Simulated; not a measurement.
# NbCN3: from a guess to a relaxed structure

The task: take a trial cell of NbCN3 to zero force and stress.

Computed with an electronic-structure code (DFT PBE, scalar-relativistic, plane waves, PAW, unless a step's input says otherwise).

3 further runs of the same task are left out: 1 that didn't finish, 2 set aside as unsound or not needed.

**1. Starting point**

The structure is trigonal, space group R3m (No. 160). The conventional cell has a = 5.114 Å, b = 5.114 Å, c = 9.414 Å, α = 90.00°, β = 90.00°, γ = 120.00°. Around Nb (site symmetry 3m) lie 9 N at 2.65 to 2.84 Å. C (site symmetry 3m) is surrounded by 3 N at 1.15 Å. N (site symmetry m) is surrounded by 1 C at 1.15 Å.

Coordinates:

```
CELL_PARAMETERS angstrom
2.55715 1.47637 3.13804
-2.55715 1.47637 3.13804
0.00000 -2.95274 3.13804
ATOMIC_POSITIONS crystal
Nb 0.50509 0.50509 0.50509
C 0.96626 0.96626 0.96626
N 0.09510 0.70556 0.09510
N 0.70556 0.09510 0.09510
N 0.09510 0.09510 0.70556
```

A structure generator made this guess: species swapped into a database cell of RbNO3 (R3m, No. 160), with Nb on the Rb sites, C on the N sites and N on the O sites. Its size is a rough estimate.

**2. The guess as it stands, on a coarse mesh**

input.yaml reads:

```yaml
crystal:
  lattice:
    - [2.55714709, 1.47636956, 3.13804161]
    - [-2.55714709, 1.47636956, 3.13804161]
    - [0.0, -2.95273912, 3.13804161]
  atoms:
    - { symbol: Nb, position: [0.505086, 0.505086, 0.505086] }
    - { symbol: C, position: [0.96625698, 0.96625698, 0.96625698] }
    - { symbol: "N", position: [0.0951, 0.705558, 0.0951] }
    - { symbol: "N", position: [0.705558, 0.0951, 0.0951] }
    - { symbol: "N", position: [0.0951, 0.0951, 0.705558] }
basis:
  ecutwfc: 420
kpoints:
  mp_grid: { grid: [6, 6, 6] }
hamiltonian:
  xc: pbe
scf:
  occupations: { method: gaussian, width: 0.1 }
  lower_state_search: "off"
output:
  forces: true
  stress: true
  eigenvalues: true
```

Run with:

```console
$ dft run input.yaml --threads 1 --pin off --max-ram 2560MiB --backend cpu --events-out ev --progress --plain --runs-dir out
```

The program printed (excerpt; [...] marks lines left out):

```text
[...]
SCF converged after 8 iterations
Free energy (F): -5945.357756 eV
[...]
E sigma→0 (E₀):  -5945.340577 eV
Entropy (-TS):   -0.034358 eV (-6.872 meV/atom)
Fermi energy:    6.564499 eV
[...]
--- Forces (eV/Å), atoms counted from 1 ---
  atom   1  Nb    -0.00000000    -0.00000000    -1.14730591
  atom   2  C      0.00000000     0.00000000     1.41099194
  atom   3  N     17.26941425    -9.97050096    -0.08801844
  atom   4  N    -17.26941425    -9.97050096    -0.08801844
  atom   5  N     -0.00000000    19.94100193    -0.08801844
[...]
--- Stress (GPa, compression-positive) ---
       45.848373       0.000000       0.000000
       -0.000000      45.848373      -0.000000
        0.000000      -0.000000     -28.960084
  P = ⅓ Tr σ = 20.9122 GPa (209.122 kbar)
--- Band table (eV; the first three rows and the last of 32) ---
  k-point 0: bands = ["-50.2436", "-26.2073", "-26.0889", "-26.0889", "-15.4066", "-9.9451", "-9.9451", "-0.8603", "-0.4230", "0.7709", "0.7709", "4.2362", "4.2362", "4.9879", "4.9879", "6.6027", "7.2058", "7.2058", "8.0102", "8.5336", "8.5336"]
[...]
```

It took 4.6 s on 1 thread of Arm Neoverse V2, shared host; peak memory 0.35 GiB.

Read-out: pressure 20.9 GPa, largest force 19.94 eV/Å, gap on this mesh none (metal). A guess like this is first relaxed loosely on the coarse mesh.

**3. A loose first relaxation**

input.yaml, as its differences from that of step 2:

```diff
@@ -24 +24,9 @@
   eigenvalues: true
+  populations: true
+magnetization:
+  spin_polarized: true
+relax:
+  adjacent_minimum: "off"
+  f_tol: 0.04
+  max_steps: 70
+  cell: { stress_tol: 0.4 }
```

Run with:

```console
$ dft run input.yaml --threads 1 --pin off --max-ram 2560MiB --backend cpu --events-out ev --progress --plain --runs-dir out
```

The program printed:

```text
Warning: RAYON_NUM_THREADS=1 ignored (pool sized by the plan → 1); use --threads N
band count auto-derived: 23 (N_el = 32.0; filled up to band 16; 21 by the electrons, moments and atoms)
Engine: dft, aarch64-unknown-linux-gnu
Pseudopotentials: kind: paw
Pseudopotential: Nb, paw, valence charge 13, recommended cutoff 420 eV (normal), Nb.paw
Pseudopotential: C, paw, valence charge 4, recommended cutoff 420 eV (normal), C.paw
Pseudopotential: N, paw, valence charge 5, recommended cutoff 420 eV (normal), N.paw
Functional definition: PBE
  parameter kappa = 0.804
  parameter beta = 0.06672455060314922
  exchange = pbe_x(kappa = kappa, mu = beta*pi^2/3)
  correlation = pbe_c(beta = beta)
Crystal: 5 atoms, lattice volume = 71.082 Å³
Basis set: ecut = 420 eV, 1397 PW (Γ), exchange–correlation on 60×60×60 points (8 copies of the dense FFT grid, shifted against one another)
Bands: 23, of which v1, the nominal top of the filled ones, is band 16 counted from 1 (15 counted from 0)
Symmetry: 6 space group operations
Space group: R3m (ITA 160), of the structure as read, at distance tolerance 4.1e-5 Å
k-points: 32 of 216 (time reversal used)
Non-local potential: Nb, projectors of the file, l = 0: 3, l = 1: 2, l = 2: 2, l = 3: 1
Non-local potential: C, projectors of the file, l = 0: 2, l = 1: 2, l = 2: 1
Non-local potential: N, projectors of the file, l = 0: 2, l = 1: 2, l = 2: 1
PAW form: soft (Blöchl's): semilocal exchange-correlation on the pseudo side does not see the compensation charge
PAW one-centre angular grid: Nb, 590 points (default); XC on 64 Gauss nodes
PAW one-centre angular grid: C, 110 points (default); XC on 64 Gauss nodes
PAW one-centre angular grid: N, 110 points (default); XC on 64 Gauss nodes
Initial density: superposition of atomic densities (chi_scale 0.1, normalization cell, long waves kept (reshape's long-wave potential 0.01 eV rms))
Initial wavefunctions: pseudopotential atomic-orbital guess
Functional: x = pbe(κ = 0.804, μ = 0.2195149727645171), c = pbe(β = 0.06672455060314922)
SCF iter   1: F=—  HF=-5950.018145 eV  |F-HF|=—  |Δ(HF+E_count)|=         —  Δρ=8.62e-2 (↑8.62e-2 ↓8.62e-2)  dr2=3.58e1  dr2_m=0.00e0  M=0.000 μB ∫|m|=0.000 μB  β_m=0.30  ethr=3.10e-3  ⟨swp⟩=6.0  Hψ=3528  notcnv=0
preconditioner: auto → none  [insulator: Δε(μ)=0.598 eV  Ē_g=10.193 eV  σ=0.100 eV  W_gap=1.00  n_scr=14 (ndim 8)  ℏωp=20.7 eV  f_vac=0.000  D(μ)=0.00/eV (n_scr^D=0)  ε∞_Penn≈5.1]
SCF iter   2: F=—  HF=-5959.300288 eV  |F-HF|=—  |Δ(HF+E_count)|=    9.28e0  Δρ=1.76e-1 (↑1.76e-1 ↓1.76e-1)  dr2=1.92e2  dr2_m=0.00e0  M=0.000 μB ∫|m|=0.000 μB  β_m=0.17  ethr=3.10e-3  ⟨swp⟩=3.5  Hψ=1962  notcnv=0  defer=44  recentre
preconditioner: auto → Kerker (q_TF=auto, 2.388 Å⁻¹)  [metal: Δε(μ)=0.023 eV  Ē_g=9.246 eV  σ=0.100 eV  W_gap=0.13  n_scr=14 (ndim 8)  ℏωp=21.6 eV  f_vac=0.006  D(μ)=2.19/eV (n_scr^D=14)]
spin=Collinear: Kerker preconditioning applied to the charge; magnetization (m = ρ↑ − ρ↓) channel mixes plain (no charge-response kernel on spin).
SCF iter   3: F=—  HF=-5946.180182 eV  |F-HF|=—  |Δ(HF+E_count)|=    1.31e1  Δρ=4.33e-2 (↑4.33e-2 ↓4.33e-2)  dr2=6.02e0  dr2_m=0.00e0  M=0.000 μB ∫|m|=0.000 μB  β_m=0.31  ethr=3.10e-3  ⟨swp⟩=3.0  Hψ=1841  notcnv=0  defer=50
SCF iter   4: F=—  HF=-5945.625478 eV  |F-HF|=—  |Δ(HF+E_count)|=   5.55e-1  Δρ=2.59e-2 (↑2.59e-2 ↓2.59e-2)  dr2=2.75e0  dr2_m=0.00e0  M=0.000 μB ∫|m|=0.000 μB  β_m=0.39  ethr=3.10e-3  ⟨swp⟩=2.1  Hψ=1554  notcnv=0  defer=48
SCF iter   5: F=—  HF=-5941.327685 eV  |F-HF|=—  |Δ(HF+E_count)|=    4.30e0  Δρ=9.70e-2 (↑9.70e-2 ↓7.21e-2)  dr2=1.13e1  dr2_m=3.63e0  M=5.453 μB ∫|m|=5.453 μB  ethr=3.10e-3  ⟨swp⟩=2.1  Hψ=1066  notcnv=0  defer=44
Mixer restart at iter 5: flushing history
SCF iter   6: F=—  HF=-5944.839525 eV  |F-HF|=—  |Δ(HF+E_count)|=         —  Δρ=4.14e-2 (↑4.14e-2 ↓3.50e-2)  dr2=4.18e0  dr2_m=5.17e-1  M=3.284 μB ∫|m|=3.347 μB  β_m=0.39  ethr=3.10e-3  ⟨swp⟩=3.6  Hψ=3673  notcnv=0  defer=62
SCF iter   7: F=—  HF=-5945.017565 eV  |F-HF|=—  |Δ(HF+E_count)|=   1.78e-1  Δρ=4.40e-2 (↑3.82e-2 ↓4.40e-2)  dr2=1.27e0  dr2_m=8.91e-1  M=1.956 μB ∫|m|=2.072 μB  β_m=0.39  ethr=3.10e-3  ⟨swp⟩=2.2  Hψ=2425  notcnv=0  defer=75
SCF iter   8: F=—  HF=-5945.169267 eV  |F-HF|=—  |Δ(HF+E_count)|=   1.52e-1  Δρ=2.78e-2 (↑2.47e-2 ↓2.78e-2)  dr2=1.15e-1  dr2_m=4.21e-1  M=1.942 μB ∫|m|=2.061 μB  β_m=0.17  ethr=3.10e-3  ⟨swp⟩=2.0  Hψ=2003  notcnv=0  defer=76
SCF iter   9: F=—  HF=-5945.305629 eV  |F-HF|=—  |Δ(HF+E_count)|=   1.36e-1  Δρ=2.03e-2 (↑1.85e-2 ↓2.03e-2)  dr2=3.59e-2  dr2_m=2.36e-1  M=1.872 μB ∫|m|=2.017 μB  β_m=0.47  ethr=3.60e-4  ⟨swp⟩=2.6  Hψ=2207  notcnv=0  defer=79
SCF iter  10: F=—  HF=-5945.532679 eV  |F-HF|=—  |Δ(HF+E_count)|=   2.27e-1  Δρ=5.45e-3 (↑5.32e-3 ↓5.45e-3)  dr2=1.10e-1  dr2_m=3.60e-3  M=1.459 μB ∫|m|=1.892 μB  β_m=0.58  ethr=1.12e-4  ⟨swp⟩=2.0  Hψ=2813  notcnv=0  defer=79
SCF iter  11: F=—  HF=-5945.527358 eV  |F-HF|=—  |Δ(HF+E_count)|=   5.32e-3  Δρ=4.03e-3 (↑1.22e-3 ↓4.03e-3)  dr2=8.77e-3  dr2_m=3.15e-3  M=1.333 μB ∫|m|=1.798 μB  β_m=0.79  ethr=1.12e-4  ⟨swp⟩=1.0  Hψ=1986  notcnv=0  defer=79
SCF iter  12: F=—  HF=-5945.530221 eV  |F-HF|=—  |Δ(HF+E_count)|=   2.86e-3  Δρ=1.59e-3 (↑1.59e-3 ↓1.17e-3)  dr2=7.12e-4  dr2_m=1.01e-3  M=1.327 μB ∫|m|=1.729 μB  β_m=0.83  ethr=2.74e-5  ⟨swp⟩=2.2  Hψ=2105  notcnv=0  defer=79
SCF iter  13: F=—  HF=-5945.531861 eV  |F-HF|=—  |Δ(HF+E_count)|=   1.64e-3  Δρ=6.87e-4 (↑6.87e-4 ↓3.78e-4)  dr2=4.02e-4  dr2_m=1.24e-4  M=1.282 μB ∫|m|=1.696 μB  β_m=0.91  ethr=2.23e-6  ⟨swp⟩=2.0  Hψ=2408  notcnv=0  defer=79
SCF iter  14: F=—  HF=-5945.532052 eV  |F-HF|=—  |Δ(HF+E_count)|=   1.91e-4  Δρ=2.20e-4 (↑2.20e-4 ↓1.20e-4)  dr2=2.28e-5  dr2_m=1.65e-5  M=1.271 μB ∫|m|=1.680 μB  β_m=0.96  ethr=1.26e-6  ⟨swp⟩=2.6  Hψ=2196  notcnv=0  defer=79
SCF iter  15: F=—  HF=-5945.532070 eV  |F-HF|=—  |Δ(HF+E_count)|=   1.79e-5  Δρ=6.25e-5 (↑6.25e-5 ↓3.87e-5)  dr2=9.21e-7  dr2_m=1.50e-6  M=1.269 μB ∫|m|=1.671 μB  β_m=0.98  ethr=7.13e-8  ⟨swp⟩=2.0  Hψ=2337  notcnv=0  defer=79
SCF iter  16: F=—  HF=-5945.532072 eV  |F-HF|=—  |Δ(HF+E_count)|=   2.56e-6  Δρ=9.34e-6 (↑6.90e-6 ↓9.34e-6)  dr2=1.23e-7  dr2_m=2.34e-8  M=1.268 μB ∫|m|=1.667 μB  β_m=0.99  ethr=2.88e-9  ⟨swp⟩=2.3  Hψ=2460  notcnv=0  defer=79
iter 17 did not close the SCF: its close was put off for a magnetic moment that had not settled (scf_convergence_deferred on its scf_iter line)
SCF iter  17: F=-5945.532073 eV  HF=-5945.532073 eV  |F-HF|=1.34e-9  |Δ(HF+E_count)|=   1.25e-7  Δρ=4.54e-6 (↑4.54e-6 ↓2.79e-6)  dr2=4.39e-8  dr2_m=4.32e-9  M=1.268 μB ∫|m|=1.667 μB  β_m=0.99  ethr=3.13e-10  ⟨swp⟩=9.9  Hψ=6361  notcnv=0
iter 18 did not close the SCF: its close was put off until two iterations running show no level that it waits for move by more than its bar (scf_convergence_deferred on its scf_iter line)
SCF iter  18: F=-5945.532073 eV  HF=-5945.532073 eV  |F-HF|=4.51e-10  |Δ(HF+E_count)|=   2.45e-8  Δρ=1.22e-6 (↑1.22e-6 ↓8.96e-7)  dr2=2.73e-9  dr2_m=4.69e-10  M=1.268 μB ∫|m|=1.667 μB  β_m=1.00  ethr=1.37e-10  ⟨swp⟩=2.0  Hψ=4463  notcnv=0
SCF iter  19: F=-5945.532073 eV  HF=-5945.532073 eV  |F-HF|=2.93e-10  |Δ(HF+E_count)|=   1.66e-9  Δρ=4.13e-7 (↑3.62e-7 ↓4.13e-7)  dr2=6.00e-10  dr2_m=1.44e-11  M=1.268 μB ∫|m|=1.667 μB  ethr=8.54e-12  ⟨swp⟩=1.8  Hψ=3921  notcnv=0
SCF 1 converged in 19 iterations: F = -5945.532073 eV  dr2 = 6.00e-10
relax step   1: F+E_penalty+E_count = -5945.53207258 eV  Δ(F+E_penalty+E_count) = +0.000e0 eV  max|allowed force component| = 1.960e1 eV/Å  Δτ_max = 0.0000 Å  P = +22.284 GPa  Ω = 71.082 Å³  (19 SCF iters, dr2 threshold 1.00e-7 eV, accepted)
[... from here on, the SCF cycles and remarks between the steps are left out ...]
relax step   2: F+E_penalty+E_count = -5951.58050416 eV  Δ(F+E_penalty+E_count) = -6.048e0 eV  max|allowed force component| = 5.802e0 eV/Å  Δτ_max = 0.1677 Å  P = -8.176 GPa  Ω = 62.376 Å³  energy of the carried Pulay correction = +2.829e-2 eV  (11 SCF iters, dr2 threshold 5.00e-7 eV, accepted)
relax step   3: F+E_penalty+E_count = -5953.07971580 eV  Δ(F+E_penalty+E_count) = -1.499e0 eV  max|allowed force component| = 2.075e0 eV/Å  Δτ_max = 0.0770 Å  P = -10.048 GPa  Ω = 57.283 Å³  energy of the carried Pulay correction = +4.662e-2 eV  (11 SCF iters, dr2 threshold 5.00e-7 eV, accepted)
relax step   4: F+E_penalty+E_count = -5953.69546628 eV  Δ(F+E_penalty+E_count) = -6.158e-1 eV  max|allowed force component| = 6.205e-1 eV/Å  Δτ_max = 0.0700 Å  P = -3.885 GPa  Ω = 53.509 Å³  energy of the carried Pulay correction = +6.118e-2 eV  (11 SCF iters, dr2 threshold 5.00e-7 eV, accepted)
relax step   5: F+E_penalty+E_count = -5953.94430657 eV  Δ(F+E_penalty+E_count) = -2.488e-1 eV  max|allowed force component| = 7.721e-1 eV/Å  Δτ_max = 0.0156 Å  P = -0.746 GPa  Ω = 51.623 Å³  energy of the carried Pulay correction = +6.879e-2 eV  (10 SCF iters, dr2 threshold 5.00e-7 eV, accepted)
relax step   6: F+E_penalty+E_count = -5954.11577438 eV  Δ(F+E_penalty+E_count) = -1.715e-1 eV  max|allowed force component| = 1.258e0 eV/Å  Δτ_max = 0.1125 Å  P = +5.052 GPa  Ω = 50.993 Å³  energy of the carried Pulay correction = +7.138e-2 eV  (9 SCF iters, dr2 threshold 5.00e-7 eV, accepted)
relax step   7: F+E_penalty+E_count = -5954.22993738 eV  Δ(F+E_penalty+E_count) = -1.142e-1 eV  max|allowed force component| = 9.855e-1 eV/Å  Δτ_max = 0.1380 Å  P = +4.596 GPa  Ω = 52.961 Å³  energy of the carried Pulay correction = +6.337e-2 eV  (7 SCF iters, dr2 threshold 5.00e-7 eV, accepted)
relax step   8: F+E_penalty+E_count = -5954.37148987 eV  Δ(F+E_penalty+E_count) = -1.416e-1 eV  max|allowed force component| = 6.114e-1 eV/Å  Δτ_max = 0.0521 Å  P = -0.924 GPa  Ω = 56.234 Å³  energy of the carried Pulay correction = +5.058e-2 eV  (7 SCF iters, dr2 threshold 5.00e-7 eV, accepted)
relax step   9: F+E_penalty+E_count = -5954.43036900 eV  Δ(F+E_penalty+E_count) = -5.888e-2 eV  max|allowed force component| = 6.365e-1 eV/Å  Δτ_max = 0.1208 Å  P = +1.869 GPa  Ω = 59.241 Å³  energy of the carried Pulay correction = +3.940e-2 eV  (8 SCF iters, dr2 threshold 5.00e-7 eV, accepted)
relax step  10: F+E_penalty+E_count = -5954.44220097 eV  Δ(F+E_penalty+E_count) = -1.183e-2 eV  max|allowed force component| = 6.683e-2 eV/Å  Δτ_max = 0.0335 Å  P = +0.269 GPa  Ω = 59.321 Å³  energy of the carried Pulay correction = +3.911e-2 eV  (7 SCF iters, dr2 threshold 5.00e-7 eV, accepted)
relax step  11: F+E_penalty+E_count = -5954.44174169 eV  Δ(F+E_penalty+E_count) = +4.593e-4 eV  max|allowed force component| = 1.929e-2 eV/Å  Δτ_max = 0.0151 Å  P = +0.115 GPa  Ω = 59.789 Å³  energy of the carried Pulay correction = +3.742e-2 eV  (6 SCF iters, dr2 threshold 2.79e-7 eV, accepted)
relax step  12: F+E_penalty+E_count = -5954.43097064 eV  Δ(F+E_penalty+E_count) = +1.077e-2 eV  max|allowed force component| = 1.980e-2 eV/Å  Δτ_max = 0.0000 Å  P = -0.253 GPa  Ω = 59.789 Å³  stress off target by 3.69e-1 GPa  SCF on the basis re-selected at this cell (its energy is not comparable with the rows above)  (7 SCF iters)
basis re-selected at this cell: Δ(F+E_penalty+E_count) = +1.077e-2 eV, ΔP = -0.368 GPa vs the last step (what re-selecting the basis moved, of the pressure what is left beyond the Pulay correction that the steps carried, after the strain that the cell walked since its last selection, with what the two solves' SCF thresholds leave and, on support functions, any second-order correction that the steps lacked; it is no measure of the basis error at this ecutwfc). The dense FFT grid was sized anew with the basis: this SCF ran on 27×27×27 points, the steps before it on 30×30×30, so part of this shift can come from that change (see relax.cell in the input reference). This SCF's stress stands 3.69e-1 GPa from its target on what of the cell is left free (relax.cell.stress_tol is 4.00e-1 GPa) and its largest allowed force component is 1.98e-2 eV/Å (relax.f_tol is 4.00e-2 eV/Å): within both
SCF converged after 7 iterations
Magnetization: -0.0000 μB (16.0000 up, 16.0000 down)
Absolute magnetization: 0.0000 μB (∫|ρ↑−ρ↓|, with the PAW one-centre terms)
Spin contamination: 0.0000 ħ² per cell (⟨S²⟩ above its minimum at these occupations)
Per-site moments (μB) at R_I (Å): [(-4.3214346621402e-9, 0.7790562832271285), (-4.730542090650387e-10, 0.5508129338170014), (3.207503542869657e-10, 0.5508129338170014), (3.2075030075914867e-10, 0.5508129338170014), (3.2075027496513825e-10, 0.5508129338170014)]
Free energy (F): -5954.430971 eV
Harris-Foulkes:  -5954.430971 eV  (|F-HF|=7.19e-10)
Internal energy: -5954.424024 eV  (E = F + TS)
E sigma→0 (E₀):  -5954.427497 eV
Entropy (-TS):   -0.006947 eV (-1.389 meV/atom)
Fermi energy:    9.148679 eV
--- Per-component energies (eV) ---
  E_band       = -200.666084
  E_kinetic    = 874.829334
  E_local      = -1905.366717  (includes V_loc(G=0)·N_el)
  E_nonlocal   = 283.736983
  E_hartree    = 607.023392
  E_xc         = -400.311532
  E_vxc        = -496.647022  (∫ρ·V_xc dr)
  E_paw        = -3554.235843  (= ΣΔE_a)
  E_vpaw       = -171.266028  (= ΣTr[D̂ρ^β])
  E_aug_tail   = 0.000308  (compensation charges beyond the density's cutoff)
  E_ewald      = -1860.099949
  E_smearing   = -0.006947  (= −TS)
  E_closure    = 0.000000  (closes the sum)
  Σ components = -5954.430971   (vs F -5954.430971, Δ=0.00e0)
--- Forces (eV/Å), atoms counted from 1 ---
  atom   1  Nb     0.00000000     0.00000000    -0.00451990
  atom   2  C      0.00000000     0.00000000    -0.01980097
  atom   3  N      0.01582261    -0.00913519     0.00810681
  atom   4  N     -0.01582261    -0.00913519     0.00810681
  atom   5  N     -0.00000000     0.01827038     0.00810681
  max |Σ_I F_I| component: 4.38e-7 eV/Å
--- Stress (GPa, compression-positive) ---
       -0.195409       0.000000       0.000000
        0.000000      -0.195409       0.000000
        0.000000       0.000000      -0.368530
  P = ⅓ Tr σ = -0.2531 GPa (-2.531 kbar)
--- Band table (eV; the first three rows and the last of 64) ---
  k-point 0 ↑: bands = ["-47.1556", "-23.3838", "-23.2853", "-23.2853", "-10.7708", "-6.1574", "-6.1574", "0.4690", "1.7463", "1.7463", "3.8563", "4.5048", "4.5048", "7.7627", "7.7627", "8.7971", "8.9732", "11.2416", "11.2416", "12.1517", "12.8449", "12.8449", "14.6687"]
  k-point 1 ↑: bands = ["-47.1553", "-23.3879", "-23.2916", "-23.2838", "-10.7049", "-6.2789", "-6.1774", "0.5411", "1.8413", "1.9051", "3.5125", "4.5968", "4.9116", "7.1623", "7.4325", "8.5621", "9.3183", "11.0365", "11.7674", "12.3132", "12.7573", "12.9734", "15.0121"]
  k-point 2 ↑: bands = ["-47.1545", "-23.3981", "-23.3023", "-23.2810", "-10.5641", "-6.5274", "-6.2169", "0.6989", "2.0527", "2.2169", "3.1880", "4.8352", "5.3849", "6.4358", "6.7109", "8.0208", "9.7307", "10.9265", "11.7237", "12.5371", "13.2626", "13.7222", "15.3985"]
  k-point 31 ↓: bands = ["-47.1511", "-23.4302", "-23.3080", "-23.3080", "-10.2855", "-6.5629", "-6.5629", "1.1322", "1.3851", "2.1992", "2.1992", "5.3298", "5.3298", "7.8355", "7.8355", "9.2100", "9.6045", "10.3920", "10.3920", "11.9694", "14.3160", "14.3160", "16.6078"]
--- Relaxed structure (11 steps of the walk, 11 accepted, 1 SCFs on fresh bases) ---
  F+E_penalty+E_count = -5954.43097064 eV   max|allowed force component| = 1.980e-2 eV/Å   (the final SCF, on the basis selected at the relaxed cell)
  cell:  # Å, volume = 59.7886 Å³
    - [2.5727529846455957, 1.4853796282435476, 2.607545037943943]
    - [-2.5727529846455957, 1.4853796282435476, 2.607545037943943]
    - [-7.57197911604607e-17, -2.9707592564870953, 2.607545037943943]
  atoms:
    - { symbol: Nb, position: [0.43659106157423166, 0.4365910615742318, 0.4365910615742317] }
    - { symbol: C, position: [0.9829712265920838, 0.9829712265920838, 0.9829712265920838] }
    - { symbol: N, position: [0.13233983300865942, 0.6828590258163656, 0.13233983300865948] }
    - { symbol: N, position: [0.6828590258163656, 0.13233983300865942, 0.13233983300865948] }
    - { symbol: N, position: [0.13233983300865948, 0.13233983300865948, 0.6828590258163656] }
--- Löwdin populations: 5 sites ---
  site symbol       q [e]    m [muB]
     0     Nb     11.8481    -0.0000
     1      C      3.6561    -0.0000
     2      N      5.4272     0.0000
     3      N      5.4272     0.0000
     4      N      5.4272     0.0000
  spilling = 0.006692 (of n_electrons = 32.000000)
```

Run time: 2.6 min. Hardware: 1 thread of Arm Neoverse V2, shared host; peak memory 0.41 GiB.

Step by step:

| step | E - E(step 1) (eV/cell) | largest force component (eV/Å) | pressure (GPa) | volume (Å³) |
| --- | --- | --- | --- | --- |
| 1 | 0.0000 | 19.6030 | 22.28 | 71.08 |
| 2 | -6.0484 | 5.8017 | -8.18 | 62.38 |
| 3 | -7.5476 | 2.0751 | -10.05 | 57.28 |
| 4 | -8.1634 | 0.6205 | -3.89 | 53.51 |
| 5 | -8.4122 | 0.7721 | -0.75 | 51.62 |
| 6 | -8.5837 | 1.2579 | 5.05 | 50.99 |
| 7 | -8.6979 | 0.9855 | 4.60 | 52.96 |
| 8 | -8.8394 | 0.6114 | -0.92 | 56.23 |
| 9 | -8.8983 | 0.6365 | 1.87 | 59.24 |
| 10 | -8.9101 | 0.0668 | 0.27 | 59.32 |
| 11 | -8.9097 | 0.0193 | 0.11 | 59.79 |
| 12 | -8.8989 | 0.0198 | -0.25 | 59.79 |

Step 1 is the start. Step 12 repeats the geometry before it on a plane-wave basis chosen anew for that cell, so its energy need not be comparable with the rows above.

Lengths and angles in the start's conventional setting:

|  | before | after | change |
| --- | --- | --- | --- |
| a (Å) | 5.114 | 5.146 | +0.6 % |
| b (Å) | 5.114 | 5.146 | +0.6 % |
| c (Å) | 9.414 | 7.823 | -16.9 % |
| volume (Å³/atom) | 14.22 | 11.96 | -15.9 % |
| shortest distance (Å) | 1.150 | 1.335 | +16.1 % |
| space group (0.01 Å) | R3m | R3m | same |

The run keeps the 6 symmetry operations of the start, so it could not have lowered the symmetry.

By site:

```tsv
atom	Löwdin electrons
Nb1	11.85
C2	3.66
N3	5.43
N4	5.43
N5	5.43
```

The Löwdin counts miss 0.21 of the 32 electrons, which the atomic orbitals do not span, so they are no charges.

(Part 1 of 2 ends here.)
